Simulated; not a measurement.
# HfO2: field gradients as cell or settings change, part 3 of 4

More tests of how the quadrupolar parameters of HfO2 respond to changes of cell, atoms or settings. The cell is an entry of the Crystallography Open Database (COD). Its positions were relaxed in an earlier run. Planned: z stretched by -3 %, ions relaxed; z stretched by -2 %, ions relaxed; z stretched by -1 %, ions relaxed; z stretched by +1 %, ions relaxed.

DFT, PBE, plane-wave PAW, default files, scalar-relativistic, frozen cores.

### Step 4. Z stretched by -1 %, ions relaxed

input.yaml: that of step 3 with these lines changed.

```diff
@@ -4,3 +4,3 @@
     - [0.0, 5.1857, 0.0]
-    - [-0.8586630598, 0.0, 5.1095897978]
+    - [-0.8586630598, 0.0, 5.1617284692]
   atoms:
```

Run with:

```bash
> dft run input.yaml --threads 4 --pin off --max-ram 8192MiB --backend cpu --events-out ev --progress --plain --runs-dir out
```

Log:

```text
Warning: output.stress: scf.convergence.dr2_threshold = 1e-7 eV (the SCF's general default) is looser than the 1.2e-9 eV advised for a printed stress (1e-10 eV for each atom of the cell: 12). What an SCF threshold leaves in a stress goes as its square root, and in the free energy as the threshold itself, and one threshold admits the most on a small cell: of the crystals measured, under no hybrid functional and no lock of the moments, on runs that ended without the residual-converged pass, on stresses that held no estimate of that error, the worst erred by over 100 MPa in a component at 1e-7 eV an atom and by under 5 at 1e-10. Every solve of this run answers to scf.convergence.dr2_threshold, and the tensor of one is reported: a single SCF on the reported geometry and on this run's grids (its basis.xc_grid and basis.ecutrho_ratio typed), with scf.convergence.dr2_threshold at 1.2e-9 eV or tighter, prints it and tightens no other solve. Else set scf.convergence.dr2_threshold to 1.2e-9 eV or tighter. The threshold is an SCF's pass mark: one that does not reach it within its budget of iterations ends unconverged, or closes short of it on a stop that the run arms, and scf.convergence.dr2_threshold's page says what that costs each kind of run
Warning: RAYON_NUM_THREADS=4 ignored (pool sized by the plan → 4); use --threads N
Hf: output.efg is read without spin–orbit coupling, which moves field gradients at and beside such atoms by some per cent and up to a factor of two; PAW files take it under magnetization.noncollinear and magnetization.spin_orbit
Engine: dft, x86_64-unknown-linux-gnu
Pseudopotentials: kind: paw
Pseudopotential: Hf, paw, valence charge 26, recommended cutoff 420 eV (normal), Hf.paw
Pseudopotential: O, paw, valence charge 6, recommended cutoff 420 eV (normal), O.paw
Functional definition: PBE
  parameter kappa = 0.804
  parameter beta = 0.06672455060314922
  exchange = pbe_x(kappa = kappa, mu = beta*pi^2/3)
  correlation = pbe_c(beta = beta)
Crystal: 12 atoms, lattice volume = 136.994 Å³
Basis set: ecut = 420 eV, 2685 PW (Γ), exchange–correlation on 72×72×72 points (8 copies of the dense FFT grid, shifted against one another)
Bands: 92, of which v1, the nominal top of the filled ones, is band 76 counted from 1 (75 counted from 0)
Symmetry: 4 space group operations
Space group: P21/c (ITA 14), of the structure as read, at distance tolerance 5.2e-5 Å
k-points: 80 of 216
Non-local potential: Hf, projectors of the file, l = 0: 3, l = 1: 2, l = 2: 2, l = 3: 3
Non-local potential: O, projectors of the file, l = 0: 2, l = 1: 2, l = 2: 1
PAW form: soft (Blöchl's): semilocal exchange-correlation on the pseudo side does not see the compensation charge
PAW one-centre angular grid: Hf, 590 points (default); XC on 64 Gauss nodes
PAW one-centre angular grid: O, 110 points (default); XC on 64 Gauss nodes
Initial density: superposition of atomic densities (neutral atoms: chi_scale 0, normalization atom), corrected by the library's trained network
Initial wavefunctions: pseudopotential atomic-orbital guess
Functional: x = pbe(κ = 0.804, μ = 0.2195149727645171), c = pbe(β = 0.06672455060314922)
SCF iter   1: F=—  HF=-67446.604137 eV  |F-HF|=—  |Δ(HF+E_count)|=         —  Δρ=2.98e-3  dr2=5.01e-3  ethr=1.77e-3  ⟨swp⟩=6.0  Hψ=22724  notcnv=0  defer=364
preconditioner: auto → Resta (q_TF=auto, 2.776 Å⁻¹)  ε∞=5.4  [insulator: Δε(μ)=4.084 eV  Ē_g=18.244 eV  σ=0.020 eV  W_gap=1.00  n_scr=52 (ndim 8)  ℏωp=38.1 eV  f_vac=0.073  D(μ)=0.00/eV (n_scr^D=0)  ε∞_Penn≈5.4]
SCF iter   2: F=—  HF=-67446.605208 eV  |F-HF|=—  |Δ(HF+E_count)|=   1.07e-3  Δρ=1.52e-3  dr2=1.11e-3  ethr=3.30e-6  ⟨swp⟩=2.0  Hψ=14203  notcnv=0  defer=759
SCF iter   3: F=—  HF=-67446.605963 eV  |F-HF|=—  |Δ(HF+E_count)|=   7.55e-4  Δρ=5.33e-4  dr2=2.62e-4  ethr=7.31e-7  ⟨swp⟩=2.0  Hψ=11382  notcnv=0  defer=759
SCF iter   4: F=—  HF=-67446.606053 eV  |F-HF|=—  |Δ(HF+E_count)|=   9.02e-5  Δρ=1.13e-4  dr2=1.60e-5  ethr=1.72e-7  ⟨swp⟩=2.0  Hψ=11382  notcnv=0  defer=759
iter 5 did not close the SCF: its close was put off for the readings that it lacked (scf_convergence_deferred on its scf_iter line)
SCF iter   5: F=-67446.606062 eV  HF=-67446.606062 eV  |F-HF|=4.07e-7  |Δ(HF+E_count)|=   9.52e-6  Δρ=5.11e-5  dr2=3.67e-6  ethr=1.05e-8  ⟨swp⟩=2.0  Hψ=11298  notcnv=0  defer=759
SCF iter   6: F=-67446.606063 eV  HF=-67446.606063 eV  |F-HF|=4.40e-8  |Δ(HF+E_count)|=   7.62e-7  Δρ=2.08e-5  dr2=4.88e-7  ethr=2.42e-9  ⟨swp⟩=3.0  Hψ=25093  notcnv=0
SCF 1 converged in 6 iterations: F = -67446.606063 eV  dr2 = 4.88e-7
relax step   1: F+E_penalty+E_count = -67446.60606295 eV  Δ(F+E_penalty+E_count) = +0.000e0 eV  max|allowed force component| = 9.055e-2 eV/Å  Δτ_max = 0.0000 Å  (6 SCF iters, dr2 threshold 1.00e-5 eV, accepted)
Initial density: handed on by an earlier stage of this run
Initial wavefunctions: those handed on with the density
iter 1 solved again at ethr=2.68e-7 eV; its pass at ethr=3.10e-3 eV (dr2=4.08e-4 eV) is discarded
SCF iter   1: F=—  HF=-67446.609118 eV  |F-HF|=—  |Δ(HF+E_count)|=         —  Δρ=8.10e-4  dr2=4.38e-4  ethr=2.68e-7  ⟨swp⟩=2.0  Hψ=19362  notcnv=0  defer=775
preconditioner: auto → Resta (q_TF=auto, 2.776 Å⁻¹)  ε∞=5.4  [insulator: Δε(μ)=4.076 eV  Ē_g=18.241 eV  σ=0.020 eV  W_gap=1.00  n_scr=52 (ndim 8)  ℏωp=38.1 eV  f_vac=0.075  D(μ)=0.00/eV (n_scr^D=0)  ε∞_Penn≈5.4]
SCF iter   2: F=—  HF=-67446.609024 eV  |F-HF|=—  |Δ(HF+E_count)|=   9.40e-5  Δρ=4.65e-4  dr2=1.64e-4  ethr=2.68e-7  ⟨swp⟩=1.0  Hψ=6585  notcnv=0  defer=775
SCF iter   3: F=—  HF=-67446.609038 eV  |F-HF|=—  |Δ(HF+E_count)|=   1.37e-5  Δρ=1.54e-4  dr2=2.61e-5  ethr=1.08e-7  ⟨swp⟩=2.0  Hψ=11066  notcnv=0  defer=775
SCF iter   4: F=—  HF=-67446.609034 eV  |F-HF|=—  |Δ(HF+E_count)|=   3.89e-6  Δρ=3.26e-5  dr2=1.05e-6  ethr=1.72e-8  ⟨swp⟩=2.0  Hψ=11304  notcnv=0  defer=775
SCF iter   5: F=-67446.609035 eV  HF=-67446.609035 eV  |F-HF|=1.70e-7  |Δ(HF+E_count)|=   7.42e-7  Δρ=1.36e-5  dr2=1.80e-7  ethr=3.37e-10  ⟨swp⟩=4.6  Hψ=27726  notcnv=0
SCF 2 converged in 5 iterations: F = -67446.609035 eV  dr2 = 1.80e-7
relax step   2: F+E_penalty+E_count = -67446.60903473 eV  Δ(F+E_penalty+E_count) = -2.972e-3 eV  max|allowed force component| = 4.514e-2 eV/Å  Δτ_max = 0.0116 Å  (5 SCF iters, dr2 threshold 5.12e-7 eV, accepted)
SCF iter   1: F=—  HF=-67446.612573 eV  |F-HF|=—  |Δ(HF+E_count)|=         —  Δρ=2.74e-3  dr2=4.70e-3  ethr=3.34e-5  ⟨swp⟩=4.0  Hψ=16337  notcnv=0  defer=764
preconditioner: auto → Resta (q_TF=auto, 2.776 Å⁻¹)  ε∞=5.4  [insulator: Δε(μ)=4.100 eV  Ē_g=18.238 eV  σ=0.020 eV  W_gap=1.00  n_scr=52 (ndim 8)  ℏωp=38.1 eV  f_vac=0.074  D(μ)=0.00/eV (n_scr^D=0)  ε∞_Penn≈5.4]
SCF iter   2: F=—  HF=-67446.612634 eV  |F-HF|=—  |Δ(HF+E_count)|=   6.11e-5  Δρ=1.55e-3  dr2=1.76e-3  ethr=3.09e-6  ⟨swp⟩=1.0  Hψ=8480  notcnv=0  defer=764
SCF iter   3: F=—  HF=-67446.612837 eV  |F-HF|=—  |Δ(HF+E_count)|=   2.03e-4  Δρ=4.43e-4  dr2=2.19e-4  ethr=1.16e-6  ⟨swp⟩=2.0  Hψ=11077  notcnv=0  defer=764
SCF iter   4: F=—  HF=-67446.612815 eV  |F-HF|=—  |Δ(HF+E_count)|=   2.18e-5  Δρ=1.14e-4  dr2=1.55e-5  ethr=1.44e-7  ⟨swp⟩=2.0  Hψ=11151  notcnv=0  defer=764
SCF iter   5: F=—  HF=-67446.612798 eV  |F-HF|=—  |Δ(HF+E_count)|=   1.75e-5  Δρ=3.90e-5  dr2=1.51e-6  ethr=1.02e-8  ⟨swp⟩=2.0  Hψ=11184  notcnv=0  defer=764
SCF iter   6: F=—  HF=-67446.612799 eV  |F-HF|=—  |Δ(HF+E_count)|=   1.25e-6  Δρ=1.59e-5  dr2=3.11e-7  ethr=9.93e-10  ⟨swp⟩=2.0  Hψ=12358  notcnv=0  defer=764
SCF iter   7: F=-67446.612799 eV  HF=-67446.612799 eV  |F-HF|=1.47e-8  |Δ(HF+E_count)|=   2.80e-8  Δρ=5.98e-6  dr2=4.60e-8  ethr=6.58e-11  ⟨swp⟩=5.0  Hψ=29194  notcnv=0
SCF 3 converged in 7 iterations: F = -67446.612799 eV  dr2 = 4.60e-8
relax step   3: F+E_penalty+E_count = -67446.61279899 eV  Δ(F+E_penalty+E_count) = -3.764e-3 eV  max|allowed force component| = 5.710e-2 eV/Å  Δτ_max = 0.0398 Å  (7 SCF iters, accepted)
SCF iter   1: F=—  HF=-67446.612540 eV  |F-HF|=—  |Δ(HF+E_count)|=         —  Δρ=1.75e-3  dr2=1.94e-3  ethr=6.13e-6  ⟨swp⟩=3.6  Hψ=16972  notcnv=0  defer=761
preconditioner: auto → Resta (q_TF=auto, 2.776 Å⁻¹)  ε∞=5.4  [insulator: Δε(μ)=4.087 eV  Ē_g=18.235 eV  σ=0.020 eV  W_gap=1.00  n_scr=52 (ndim 8)  ℏωp=38.1 eV  f_vac=0.073  D(μ)=0.00/eV (n_scr^D=0)  ε∞_Penn≈5.4]
SCF iter   2: F=—  HF=-67446.612277 eV  |F-HF|=—  |Δ(HF+E_count)|=   2.63e-4  Δρ=9.07e-4  dr2=4.95e-4  ethr=1.27e-6  ⟨swp⟩=1.0  Hψ=8483  notcnv=0  defer=761
SCF iter   3: F=—  HF=-67446.612238 eV  |F-HF|=—  |Δ(HF+E_count)|=   3.96e-5  Δρ=2.63e-4  dr2=6.84e-5  ethr=3.26e-7  ⟨swp⟩=2.0  Hψ=12281  notcnv=0  defer=761
SCF iter   4: F=—  HF=-67446.612233 eV  |F-HF|=—  |Δ(HF+E_count)|=   4.42e-6  Δρ=8.00e-5  dr2=8.07e-6  ethr=4.50e-8  ⟨swp⟩=2.0  Hψ=11146  notcnv=0  defer=761
SCF iter   5: F=-67446.612234 eV  HF=-67446.612234 eV  |F-HF|=4.30e-7  |Δ(HF+E_count)|=   1.08e-6  Δρ=2.49e-5  dr2=6.75e-7  ethr=5.33e-10  ⟨swp⟩=3.9  Hψ=29873  notcnv=0
SCF 4 converged in 5 iterations: F = -67446.612234 eV  dr2 = 6.75e-7
relax step   4: F+E_penalty+E_count = -67446.61223394 eV  Δ(F+E_penalty+E_count) = +5.650e-4 eV  max|allowed force component| = 5.320e-2 eV/Å  Δτ_max = 0.0159 Å  (5 SCF iters, dr2 threshold 8.10e-7 eV, rejected (line search))
SCF iter   1: F=—  HF=-67446.614213 eV  |F-HF|=—  |Δ(HF+E_count)|=         —  Δρ=1.53e-3  dr2=1.74e-3  ethr=5.06e-6  ⟨swp⟩=2.9  Hψ=14825  notcnv=0  defer=764
preconditioner: auto → Resta (q_TF=auto, 2.776 Å⁻¹)  ε∞=5.4  [insulator: Δε(μ)=4.103 eV  Ē_g=18.238 eV  σ=0.020 eV  W_gap=1.00  n_scr=52 (ndim 8)  ℏωp=38.1 eV  f_vac=0.073  D(μ)=0.00/eV (n_scr^D=0)  ε∞_Penn≈5.4]
SCF iter   2: F=—  HF=-67446.613809 eV  |F-HF|=—  |Δ(HF+E_count)|=   4.03e-4  Δρ=7.63e-4  dr2=3.78e-4  ethr=1.14e-6  ⟨swp⟩=1.9  Hψ=8710  notcnv=0  defer=764
SCF iter   3: F=—  HF=-67446.613725 eV  |F-HF|=—  |Δ(HF+E_count)|=   8.48e-5  Δρ=1.70e-4  dr2=2.41e-5  ethr=2.48e-7  ⟨swp⟩=2.0  Hψ=12527  notcnv=0  defer=764
SCF iter   4: F=—  HF=-67446.613704 eV  |F-HF|=—  |Δ(HF+E_count)|=   2.12e-5  Δρ=5.71e-5  dr2=3.34e-6  ethr=1.59e-8  ⟨swp⟩=2.0  Hψ=11251  notcnv=0  defer=764
SCF iter   5: F=—  HF=-67446.613704 eV  |F-HF|=—  |Δ(HF+E_count)|=   1.11e-7  Δρ=1.63e-5  dr2=3.14e-7  ethr=2.20e-9  ⟨swp⟩=2.0  Hψ=11077  notcnv=0  defer=764
SCF iter   6: F=-67446.613704 eV  HF=-67446.613704 eV  |F-HF|=5.14e-8  |Δ(HF+E_count)|=   7.42e-8  Δρ=7.39e-6  dr2=6.37e-8  ethr=6.58e-11  ⟨swp⟩=5.0  Hψ=28488  notcnv=0
SCF 5 converged in 6 iterations: F = -67446.613704 eV  dr2 = 6.37e-8
relax step   5: F+E_penalty+E_count = -67446.61370365 eV  Δ(F+E_penalty+E_count) = -9.047e-4 eV  max|allowed force component| = 1.059e-2 eV/Å  Δτ_max = 0.0071 Å  (6 SCF iters, accepted)
NSCF: frozen V_eff on 80 k-points
the band table was solved once a step of the walk had ended and its energy, with any forces and stress, was formed, with the checks that follow a solve (35069 applications of the Hamiltonian). They found nothing against the state; the energy, forces and stress were not computed again (output.eigenvalues in the input reference)
SCF converged after 6 iterations
Free energy (F): -67446.613704 eV
Harris-Foulkes:  -67446.613704 eV  (|F-HF|=5.14e-8)
Internal energy: -67446.613704 eV  (E = F + TS)
E sigma→0 (E₀):  -67446.613704 eV
Fermi energy:    16.390535 eV
--- Per-component energies (eV) ---
  E_band       = 42.285770
  E_kinetic    = 3093.600550
  E_local      = -24429.444221  (includes V_loc(G=0)·N_el)
  E_nonlocal   = -4586.969946
  E_hartree    = 11187.529839
  E_xc         = -1792.654678
  E_vxc        = -1821.202867  (∫ρ·V_xc dr)
  E_paw        = -28975.235611  (= ΣΔE_a)
  E_vpaw       = 5411.240465  (= ΣTr[D̂ρ^β])
  E_aug_tail   = 0.019798  (compensation charges beyond the density's cutoff)
  E_ewald      = -21943.459435
  E_smearing   = -0.000000  (= −TS)
  E_closure    = -0.000000  (closes the sum)
  Σ components = -67446.613704   (vs F -67446.613704, Δ=0.00e0)
--- Forces (eV/Å), atoms counted from 1 ---
  atom   1  Hf     0.00167642     0.01059495    -0.00078793
  atom   2  Hf    -0.00167642     0.01059495     0.00078793
  atom   3  Hf    -0.00167642    -0.01059495     0.00078793
  atom   4  Hf     0.00167642    -0.01059495    -0.00078793
  atom   5  O      0.00570668     0.00223101    -0.00234588
  atom   6  O     -0.00570668     0.00223101     0.00234588
  atom   7  O     -0.00570668    -0.00223101     0.00234588
  atom   8  O      0.00570668    -0.00223101    -0.00234588
  atom   9  O      0.00013269     0.00146949    -0.00011419
  atom  10  O     -0.00013269     0.00146949     0.00011419
  atom  11  O     -0.00013269    -0.00146949     0.00011419
  atom  12  O      0.00013269    -0.00146949    -0.00011419
  max |Σ_I F_I| component: 1.73e-18 eV/Å
--- Stress (GPa, compression-positive) ---
        5.369897       0.000000       0.057566
        0.000000       7.056871       0.000000
        0.057567       0.000000       7.205629
  P = ⅓ Tr σ = 6.5441 GPa (65.441 kbar)
--- PAW observables at the nuclei: V_zz in 10²¹ V/m², potentials from the cell's mean, atoms counted from 1 ---
  atom   1  Hf V_zz =   +13.166575   η = 0.1230   by run symmetry: allowed   C_q = +1071.3029 MHz
            electrostatic potential = -14179.725978 V   contact ρ = none
  atom   2  Hf V_zz =   +13.166575   η = 0.1230   by run symmetry: allowed   C_q = +1071.3029 MHz
            electrostatic potential = -14179.725978 V   contact ρ = none
  atom   3  Hf V_zz =   +13.166575   η = 0.1230   by run symmetry: allowed   C_q = +1071.3029 MHz
            electrostatic potential = -14179.725978 V   contact ρ = none
  atom   4  Hf V_zz =   +13.166575   η = 0.1230   by run symmetry: allowed   C_q = +1071.3029 MHz
            electrostatic potential = -14179.725978 V   contact ρ = none
  atom   5  O  V_zz =    -1.249821   η = 0.7803   by run symmetry: allowed   C_q = +0.7730 MHz
            electrostatic potential = -630.189480 V   contact ρ = none
  atom   6  O  V_zz =    -1.249821   η = 0.7803   by run symmetry: allowed   C_q = +0.7730 MHz
            electrostatic potential = -630.189480 V   contact ρ = none
  atom   7  O  V_zz =    -1.249821   η = 0.7803   by run symmetry: allowed   C_q = +0.7730 MHz
            electrostatic potential = -630.189480 V   contact ρ = none
  atom   8  O  V_zz =    -1.249821   η = 0.7803   by run symmetry: allowed   C_q = +0.7730 MHz
            electrostatic potential = -630.189480 V   contact ρ = none
  atom   9  O  V_zz =    -1.482837   η = 0.8223   by run symmetry: allowed   C_q = +0.9172 MHz
            electrostatic potential = -630.699431 V   contact ρ = none
  atom  10  O  V_zz =    -1.482837   η = 0.8223   by run symmetry: allowed   C_q = +0.9172 MHz
            electrostatic potential = -630.699431 V   contact ρ = none
  atom  11  O  V_zz =    -1.482837   η = 0.8223   by run symmetry: allowed   C_q = +0.9172 MHz
            electrostatic potential = -630.699431 V   contact ρ = none
  atom  12  O  V_zz =    -1.482837   η = 0.8223   by run symmetry: allowed   C_q = +0.9172 MHz
            electrostatic potential = -630.699431 V   contact ρ = none
--- Band table (eV; the first three rows and the last of 80) ---
  k-point 0: bands = ["-45.9779", "-45.9571", "-45.9537", "-45.9524", "-15.0939", "-15.0611", "-15.0387", "-14.8339", "-14.7754", "-14.7300", "-14.7069", "-14.6743", "-14.6343", "-14.6294", "-14.5777", "-14.5231", "-3.8087", "-2.4977", "-2.2929", "-2.2918", "-1.7832", "-1.7417", "-1.6043", "-1.5243", "4.1407", "4.1529", "4.1537", "4.1548", "4.1620", "4.1641", "4.1702", "4.1738", "4.1738", "4.1754", "4.1765", "4.1801", "4.1813", "4.1818", "4.1890", "4.1908", "4.1959", "4.1973", "4.1980", "4.2016", "4.2032", "4.2116", "4.2170", "4.2234", "4.2317", "4.2458", "4.2539", "4.2818", "8.8800", "8.9372", "9.5071", "9.7137", "9.7860", "10.1642", "10.9795", "11.2090", "11.2735", "11.4698", "11.6026", "11.8461", "12.2183", "12.4057", "12.4969", "12.5153", "12.6680", "13.2362", "13.2714", "13.2963", "13.7192", "13.9217", "14.1278", "14.3311", "18.8296", "19.5217", "19.6092", "19.9079", "20.0724", "20.3292", "20.7092", "20.9038", "20.9869", "21.0926", "21.7106", "21.8517", "22.1249", "22.3806", "22.6889", "23.1076"]
  k-point 1: bands = ["-45.9764", "-45.9580", "-45.9537", "-45.9530", "-15.0757", "-15.0324", "-15.0243", "-14.8556", "-14.7903", "-14.7231", "-14.7043", "-14.6860", "-14.6363", "-14.6255", "-14.5826", "-14.5515", "-3.6977", "-2.4693", "-2.3329", "-2.2907", "-1.8449", "-1.7396", "-1.6565", "-1.5299", "4.1402", "4.1493", "4.1534", "4.1563", "4.1594", "4.1645", "4.1730", "4.1731", "4.1739", "4.1765", "4.1770", "4.1788", "4.1797", "4.1849", "4.1880", "4.1919", "4.1946", "4.1954", "4.1993", "4.2030", "4.2052", "4.2062", "4.2211", "4.2220", "4.2343", "4.2452", "4.2523", "4.2760", "8.9417", "9.0840", "9.7073", "9.7458", "9.9021", "10.2172", "10.8481", "11.1459", "11.1857", "11.3739", "11.6989", "11.8696", "12.0643", "12.3158", "12.5276", "12.6216", "12.6801", "13.0392", "13.1285", "13.4148", "13.5182", "13.8758", "14.0351", "14.2752", "18.8823", "19.3991", "19.5144", "19.9884", "20.2226", "20.3308", "20.8496", "20.9897", "21.1101", "21.2154", "21.5989", "21.8539", "22.2425", "22.4182", "22.5945", "23.1795"]
  k-point 2: bands = ["-45.9722", "-45.9613", "-45.9538", "-45.9537", "-15.0240", "-14.9877", "-14.9583", "-14.8877", "-14.8585", "-14.7353", "-14.6897", "-14.6894", "-14.6497", "-14.6237", "-14.6064", "-14.5950", "-3.3927", "-2.5628", "-2.3973", "-2.2938", "-1.8734", "-1.7575", "-1.7386", "-1.5794", "4.1389", "4.1428", "4.1566", "4.1568", "4.1583", "4.1662", "4.1678", "4.1706", "4.1765", "4.1770", "4.1772", "4.1811", "4.1816", "4.1827", "4.1868", "4.1890", "4.1930", "4.1974", "4.1975", "4.1993", "4.2099", "4.2140", "4.2208", "4.2275", "4.2374", "4.2431", "4.2479", "4.2608", "9.1479", "9.4979", "9.7351", "10.0334", "10.3150", "10.4946", "10.5138", "10.7915", "10.9158", "11.5158", "11.7293", "11.7693", "11.9986", "12.0145", "12.3326", "12.5420", "12.7391", "12.9422", "12.9634", "13.2531", "13.5541", "13.8120", "13.8508", "14.0811", "18.9676", "19.2041", "19.5382", "19.7696", "20.3951", "20.5333", "20.9886", "21.1572", "21.2651", "21.4539", "21.7283", "21.9152", "22.2507", "22.5281", "22.7886", "23.1951"]
  k-point 79: bands = ["-45.9633", "-45.9633", "-45.9572", "-45.9572", "-15.0748", "-15.0748", "-15.0412", "-15.0412", "-14.6969", "-14.6969", "-14.6365", "-14.6365", "-14.6330", "-14.6330", "-14.5671", "-14.5671", "-2.9132", "-2.9132", "-2.5840", "-2.5840", "-1.6767", "-1.6767", "-1.6153", "-1.6153", "4.1478", "4.1478", "4.1578", "4.1578", "4.1646", "4.1646", "4.1663", "4.1663", "4.1808", "4.1808", "4.1810", "4.1810", "4.1866", "4.1866", "4.1891", "4.1891", "4.1931", "4.1931", "4.1935", "4.1935", "4.2056", "4.2056", "4.2191", "4.2191", "4.2311", "4.2311", "4.2487", "4.2487", "9.7691", "9.7691", "9.9952", "9.9952", "10.4056", "10.4056", "10.8030", "10.8030", "11.4594", "11.4594", "11.5683", "11.5683", "12.0522", "12.0522", "12.0536", "12.0536", "12.7782", "12.7782", "13.1799", "13.1799", "13.2029", "13.2029", "13.6235", "13.6235", "19.0748", "19.0748", "19.6882", "19.6882", "19.9435", "19.9435", "20.4858", "20.4858", "21.4762", "21.4762", "21.5249", "21.5249", "22.6387", "22.6387", "23.4603", "23.4603"]
--- Relaxed structure (5 steps of the walk, 4 accepted, 0 SCFs on fresh bases) ---
  F+E_penalty+E_count = -67446.61370365 eV   max|allowed force component| = 1.059e-2 eV/Å
  atoms:
    - { symbol: Hf, position: [0.27668260652181503, 0.04127955261174684, 0.20791963542781836] }
    - { symbol: Hf, position: [0.7233173934781849, 0.5412795526117469, 0.2920803645721816] }
    - { symbol: Hf, position: [0.7233173934781848, 0.9587204473882532, 0.7920803645721816] }
    - { symbol: Hf, position: [0.276682606521815, 0.4587204473882532, 0.7079196354278183] }
    - { symbol: O, position: [0.44614820107171477, 0.758825843626261, 0.4824582176982423] }
    - { symbol: O, position: [0.5538517989282853, 0.25882584362626093, 0.017541782301757645] }
    - { symbol: O, position: [0.5538517989282852, 0.2411741563737391, 0.5175417823017576] }
    - { symbol: O, position: [0.4461482010717147, 0.7411741563737391, 0.9824582176982423] }
    - { symbol: O, position: [0.07581669673882536, 0.3465181607900214, 0.3318677808981172] }
    - { symbol: O, position: [0.9241833032611746, 0.8465181607900215, 0.16813221910188275] }
    - { symbol: O, position: [0.9241833032611746, 0.6534818392099787, 0.6681322191018827] }
    - { symbol: O, position: [0.07581669673882538, 0.1534818392099786, 0.8318677808981173] }
--- Löwdin populations: 12 sites ---
  site symbol       q [e]
     0     Hf     24.5840
     1     Hf     24.5840
     2     Hf     24.5840
     3     Hf     24.5840
     4      O      6.6786
     5      O      6.6786
     6      O      6.6786
     7      O      6.6786
     8      O      6.6439
     9      O      6.6439
    10      O      6.6439
    11      O      6.6439
  spilling = 0.002461 (of n_electrons = 152.000000)
```

Run time: 47 s. Hardware: 4 threads of Intel Xeon Platinum 8375C at 2.90GHz (Ice Lake), shared host; peak memory 1.2 GiB.

Step by step:

| step | energy change (eV) | largest force component (eV/Å) |
| --- | --- | --- |
| 1 | 0.0000 | 0.091 |
| 2 | -0.0030 | 0.045 |
| 3 | -0.0067 | 0.057 |
| 4 (rejected) | -0.0062 | 0.053 |
| 5 | -0.0076 | 0.011 |

Atom 10 and its like (O) moved farthest, 0.057 Å; the mean move was 0.024 Å.

State: gap on the mesh 4.10 eV, largest force 0.011 eV/Å, pressure 6.5 GPa.

Beside the values of step 2 (V_zz in 10²¹ V/m²):

| site | atoms | V_zz, step 2 | V_zz, step 4 | η, step 2 | η, step 4 |
| --- | --- | --- | --- | --- | --- |
| Hf | 1, 2, 3, … | 15.24 | 13.17 | 0.08 | 0.12 |
| O5 | 5, 6, 7, … | -1.64 | -1.25 | 0.52 | 0.78 |
| O9 | 9, 10, 11, … | -1.73 | -1.48 | 0.77 | 0.82 |

The sizes of the gradients above 0.15 moved by 14 % in the median, 24 % at the site that moves most (small gradients counted from 0.15; O5, -1.64 to -1.25). With rigid cores the core electrons don't respond to the crystal's field.

(Part 3 of 4 ends here.)
